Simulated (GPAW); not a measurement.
TaN:

```
CELL_PARAMETERS angstrom
0.00000 2.17900 2.17900
2.17900 0.00000 2.17900
2.17900 2.17900 0.00000
ATOMIC_POSITIONS crystal
Ta 0.50000 0.50000 0.50000
N 0.00000 0.00000 0.00000
```

Base run:

| Item | Value |
| --- | --- |
| Program | GPAW 26.7.0 |
| Functional | PBE |
| Potentials or basis | GPAW PAW data sets (gpaw-data 1.2.1) |
| Cutoff | 600 eV |
| Basis | pw |
| k mesh | 7 × 7 × 7 |
| Occupations | gaussian, width 0.05 eV |
| Spin | collinear spin, ferromagnetic start |
| Starting moments | [2.0, 0.0] μB |
| Hubbard terms | Ta d U = 4 eV |

Its results: band gap on the k mesh none (metal or under the smearing width); pressure 19.4 GPa; net moment 0.15 μB per cell; site moments Ta +0.11; N +0.00 μB.

Question: The run is repeated on the same cell with these changes: hubbard terms from Ta d U = 4 eV to Ta d U = 9 eV. What comes out?

Answer: Band gap on the k mesh none (metal or under the smearing width); pressure 83.2 GPa; net moment 2.00 μB per cell; site moments Ta +2.27; N -0.21 μB.

Caveats: the cutoff is short for stress and forces, so pressures can be off by a GPa or more; the pressure on the cell as given is tens of GPa (some runs).

Of two timed runs behind this (inputs of 2 atoms), the shorter needed 12 s of wall time and the longer 61 s, on one thread of AMD EPYC 7571 or Intel Xeon 6975P-C (Granite Rapids). The hosts were shared with other jobs, which can slow a run.
